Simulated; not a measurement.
# YPb3: response to strain

Aim: deform YPb3 (zz strain of +2 %) and compute stress, forces and field gradients with LAPW, PAW and all-electron datasets made for the crystal.

Program: an electronic-structure code. Level of theory: DFT PBEsol, scalar-relativistic. These are calculated values, not measurements.

## 1. The system as given

It takes space group Pm-3m (No. 221, cubic). The conventional cell has a = 4.823 Å, b = 4.823 Å, c = 4.823 Å, α = 90.00°, β = 90.00°, γ = 90.00°. Y (site symmetry m-3m) has 12 Pb at 3.41 Å in its first shell of neighbours. Pb (site symmetry 4/mmm) has 4 Y at 3.41 Å and 8 Pb at 3.41 Å in its first shell of neighbours.

Structure file:

```
Y Pb
1.0
     4.82300    0.00000    0.00000
     0.00000    4.82300    0.00000
     0.00000    0.00000    4.82300
Y Pb
1 3
Direct
  0.00000 0.00000 0.00000
  0.00000 0.50000 0.50000
  0.50000 0.00000 0.50000
  0.50000 0.50000 0.00000
```

Atoms are numbered in the order of the input: Y1, Pb2, Pb3, Pb4.

## 2. The deformed structure

Space group Pm-3m before, P4/mmm after.

## 3. LAPW, all electrons

File input.yaml:

```yaml
crystal:
  lattice:
    - [4.823, 0.0, 0.0]
    - [0.0, 4.823, 0.0]
    - [0.0, 0.0, 4.91946]
  atoms:
    - { symbol: "Y", position: [0.0, 0.0, 0.0] }
    - { symbol: Pb, position: [0.0, 0.5, 0.5] }
    - { symbol: Pb, position: [0.5, 0.0, 0.5] }
    - { symbol: Pb, position: [0.5, 0.5, 0.0] }
kpoints:
  mp_grid: { grid: [8, 8, 8] }
  band_path:
    path:
      - [0.0, 0.0, 0.0]
      - [0.0, 0.5, 0.0]
      - [0.5, 0.5, 0.0]
      - [0.0, 0.0, 0.0]
      - [0.0, 0.0, 0.5]
      - [0.0, 0.5, 0.5]
      - [0.5, 0.5, 0.5]
      - [0.0, 0.0, 0.5]
      - [0.0, 0.5, 0.0]
    npoints: 5
scf:
  occupations: { method: fermi_dirac, width: 0.08 }
hamiltonian:
  xc: pbesol
  pseudopotentials: { kind: all_electron, lapw: { basis_error: 0.0005 } }
output:
  forces: true
  stress: true
  eigenvalues: true
```

Command:

```
> dft run input.yaml --threads 1 --pin off --max-ram 4096MiB --backend cpu --events-out ev --progress --plain --runs-dir out
```

What it wrote, cut to the lines that bear on the results:

```text
LAPW: plane waves up to 6.842 Å⁻¹, error target 5.0e-4 eV per atom; small_component_spin mean_spin; Y in spheres of 1.705 Å, 21 of its electrons in bands, Dirac shells []; Pb in spheres of 1.705 Å, 36 of its electrons in bands, Dirac shells []
[...]
Pseudopotentials: kind: all_electron
Pseudopotential: Y, LAPW, valence charge 21, Koelling and Harmon's equation, gaussian nucleus
Pseudopotential: Pb, LAPW, valence charge 36, Koelling and Harmon's equation, gaussian nucleus
Functional definition: PBEsol
[...]
Crystal: 4 atoms, lattice volume = 114.433 Å³
Basis set: ecut = 178.3668887000304 eV, 619 PW (Γ), exchange–correlation at level 2
Bands: 78, of which v1, the nominal top of the filled ones, is band 65 counted from 1 (64 counted from 0)
Symmetry: 16 space group operations
Space group: P4/mmm (ITA 123), of the structure as read, at distance tolerance 4.9e-5 Å
k-points: 75 of 512
[...]
SCF iter   1: F=—  HF=-1795812.743324 eV  |F-HF|=—  |Δ(HF+E_count)|=         —  Δρ=8.29e-3  dr2=1.32e-1  ethr=1.02e-4  ⟨swp⟩=3.0  Hψ=36342  notcnv=0
[...]
the basis was enlarged: its passes take 399.0 KiB over the memory plan, 1 of 1 planned eigensolver slots
[...]
SCF iter  12: F=-1795812.604444 eV  HF=-1795812.604444 eV  |F-HF|=1.77e-8  |Δ(HF+E_count)|=   1.32e-7  Δρ=2.96e-6  dr2=1.57e-8  ethr=6.25e-11  ⟨swp⟩=2.0  Hψ=17514  notcnv=0
[...]
NSCF: frozen V_eff on 41 k-points
SCF converged after 12 iterations
Free energy (F): -1795812.604444 eV
[...]
E sigma→0 (E₀):  -1795812.581597 eV
Entropy (-TS):   -0.045693 eV (-11.423 meV/atom)
Fermi energy:    15.820001 eV
[...]
--- Forces (eV/Å), atoms counted from 1 ---
  atom   1  Y     -0.00000000     0.00000000     0.00000000
  atom   2  Pb     0.00000000     0.00000000     0.00000000
  atom   3  Pb    -0.00000000     0.00000000     0.00000000
  atom   4  Pb     0.00000000    -0.00000000     0.00000000
[...]
--- Stress (GPa, compression-positive) ---
       -1.473769       0.000000       0.000000
        0.000000      -1.473769       0.000000
        0.000000       0.000000      -1.658990
  P = ⅓ Tr σ = -1.5355 GPa (-15.355 kbar)
--- Band table (eV; the first three rows and the last of 75) ---
[...]
```

It took 3.3 min on 1 thread of Arm Neoverse V1, shared host; peak memory 0.98 GiB.

Result: pressure -1.54 GPa; no gap.

## 4. PAW on the default files

File input.yaml:

```yaml
crystal:
  lattice:
    - [4.823, 0.0, 0.0]
    - [0.0, 4.823, 0.0]
    - [0.0, 0.0, 4.91946]
  atoms:
    - { symbol: "Y", position: [0.0, 0.0, 0.0] }
    - { symbol: Pb, position: [0.0, 0.5, 0.5] }
    - { symbol: Pb, position: [0.5, 0.0, 0.5] }
    - { symbol: Pb, position: [0.5, 0.5, 0.0] }
kpoints:
  mp_grid: { grid: [8, 8, 8] }
scf:
  occupations: { method: fermi_dirac, width: 0.08 }
hamiltonian:
  xc: pbesol
  pseudopotentials: { kind: paw }
output:
  forces: true
  stress: true
  eigenvalues: true
  efg: { contact_densities: true }
```

Command:

```
> dft run input.yaml --threads 1 --pin off --max-ram 4096MiB --backend cpu --events-out ev --progress --plain --runs-dir out
```

What it wrote, cut to the lines that bear on the results:

```text
Y, Pb: output.efg is read without spin–orbit coupling, which moves field gradients at and beside such atoms by some per cent and up to a factor of two; PAW files take it under magnetization.noncollinear and magnetization.spin_orbit
[...]
Pseudopotentials: kind: paw
Pseudopotential: Y, paw, valence charge 11, recommended cutoff 420 eV (normal)
Pseudopotential: Pb, paw, valence charge 14, recommended cutoff 420 eV (normal)
[... 1 set-up line as earlier in the session ...]
[...]
Crystal: 4 atoms, lattice volume = 114.433 Å³
Basis set: ecut = 420 eV, 2205 PW (Γ), exchange–correlation on 72×72×72 points (8 copies of the dense FFT grid, shifted against one another)
Bands: 32, of which v1, the nominal top of the filled ones, is band 27 counted from 1 (26 counted from 0)
[... 2 set-up lines as earlier in the session ...]
k-points: 75 of 512
[...]
--- Stress (GPa, compression-positive) ---
       -1.480270       0.000000       0.000000
        0.000000      -1.480270       0.000000
        0.000000       0.000000      -1.665848
  P = ⅓ Tr σ = -1.5421 GPa (-15.421 kbar)
--- PAW observables at the nuclei: V_zz in 10²¹ V/m², potentials from the cell's mean, atoms counted from 1 ---
  atom   1  Y  V_zz =    +0.321929   η = 0.0000   by run symmetry: allowed
            electrostatic potential = -5718.322804 V   contact ρ = 443147.571519 e/Å³
  atom   2  Pb V_zz =   +29.973959   η = 0.0333   by run symmetry: allowed
            electrostatic potential = -17482.375382 V   contact ρ = 16511594.095702 e/Å³
  atom   3  Pb V_zz =   +29.973959   η = 0.0333   by run symmetry: allowed
            electrostatic potential = -17482.375382 V   contact ρ = 16511594.095702 e/Å³
  atom   4  Pb V_zz =   +34.402352   η = 0.0000   by run symmetry: allowed
            electrostatic potential = -17482.382041 V   contact ρ = 16511588.721720 e/Å³
--- Band table (eV; the first three rows and the last of 75) ---
[...]
```

Wall time 21 s (1 thread of Arm Neoverse V1, shared host); peak memory 0.55 GiB.

Read from it: pressure -1.54 GPa; no gap; Vzz Y1 0.32 (η = 0.00), Pb2 29.97 (η = 0.03), Pb4 34.4 (η = 0.00) (10²¹ V/m²).

## 5. Datasets made for this crystal

input.yaml, as its differences from that of step 4:

```diff
@@ -16,3 +16,3 @@
   xc: pbesol
-  pseudopotentials: { kind: paw }
+  pseudopotentials: { kind: all_electron, datasets: crystal }
 output:
```

Command:

```
> dft run input.yaml --threads 1 --pin off --max-ram 4096MiB --backend cpu --events-out ev --progress --plain --runs-dir out
```

What it wrote, cut to the lines that bear on the results:

```text
[...]
Y, Pb: output.efg is read without spin–orbit coupling, which moves field gradients at and beside such atoms by some per cent and up to a factor of two; PAW files take it under magnetization.noncollinear and magnetization.spin_orbit
[...]
[... 1 set-up line as earlier in the session ...]
Pseudopotential: Y, paw, valence charge 11, recommended cutoff 260 eV (normal), Koelling and Harmon's equation, gaussian nucleus
Pseudopotential: Pb, paw, valence charge 14, recommended cutoff 260 eV (normal), Koelling and Harmon's equation, gaussian nucleus
[... 1 set-up line as earlier in the session ...]
[...]
Crystal: 4 atoms, lattice volume = 114.433 Å³
Basis set: ecut = 260 eV, 1069 PW (Γ), exchange–correlation on 54×54×54 points (8 copies of the dense FFT grid, shifted against one another)
Bands: 32, of which v1, the nominal top of the filled ones, is band 27 counted from 1 (26 counted from 0)
[...]
--- Stress (GPa, compression-positive) ---
       -1.474503       0.000000       0.000000
        0.000000      -1.474503       0.000000
        0.000000       0.000000      -1.659722
  P = ⅓ Tr σ = -1.5362 GPa (-15.362 kbar)
--- PAW observables at the nuclei: V_zz in 10²¹ V/m², potentials from the cell's mean, atoms counted from 1 ---
  atom   1  Y  V_zz =    +0.320175   η = 0.0000   by run symmetry: allowed
            electrostatic potential = -5716.456782 V   contact ρ = 443212.413390 e/Å³
  atom   2  Pb V_zz =   +30.093997   η = 0.0333   by run symmetry: allowed
            electrostatic potential = -17479.268388 V   contact ρ = 16500119.621952 e/Å³
  atom   3  Pb V_zz =   +30.093997   η = 0.0333   by run symmetry: allowed
            electrostatic potential = -17479.268389 V   contact ρ = 16500119.621966 e/Å³
  atom   4  Pb V_zz =   +34.512518   η = 0.0000   by run symmetry: allowed
            electrostatic potential = -17479.276003 V   contact ρ = 16500114.280128 e/Å³
--- Band table (eV; the first three rows and the last of 75) ---
[...]
```

Wall time 38 s (1 thread of Arm Neoverse V1, shared host); peak memory 0.79 GiB.

This run gives: pressure -1.54 GPa; no gap; Vzz Y1 0.32 (η = 0.00), Pb2 30.1 (η = 0.03), Pb4 34.5 (η = 0.00) (10²¹ V/m²).

## 6. Stress and forces compared

Stress (GPa, compression positive):

| method | xx | yy | zz | yz | xz | xy |
| --- | --- | --- | --- | --- | --- | --- |
| LAPW | -1.47 | -1.47 | -1.66 | 0.00 | 0.00 | 0.00 |
| PAW | -1.48 | -1.48 | -1.67 | 0.00 | 0.00 | 0.00 |
| crystal datasets | -1.47 | -1.47 | -1.66 | 0.00 | 0.00 | 0.00 |

| method | pressure (GPa) | Vzz Y1 (10²¹ V/m²) | Vzz Pb2 (10²¹ V/m²) | Vzz Pb4 (10²¹ V/m²) | SCF cycles, by the record's count |
| --- | --- | --- | --- | --- | --- |
| LAPW | -1.54 | – | – | – | 12 |
| PAW | -1.54 | 0.32 | 29.97 | 34.40 | 6 |
| crystal datasets | -1.54 | 0.32 | 30.09 | 34.51 | 9 |

## 7. Outcome

| quantity | value |
| --- | --- |
| pressure | LAPW -1.54, PAW -1.54, crystal datasets -1.54 GPa |
| largest shear or deviatoric stress (LAPW) | 0.12 GPa |

The largest part of the stress beyond the pressure is 0.12 GPa in size, in the zz component; the atoms are carried along and not relaxed. No run of the undeformed cell stands beside it, so pressure and stress hold what the given cell had before the change, as far as its symmetry allows. PAW: stress within 0.01 GPa of LAPW. Crystal datasets: stress within 0.01 GPa of LAPW. Spin-orbit coupling is left out, though the cell holds Pb; in elements this heavy it can shift bands and gaps by tenths of an eV.
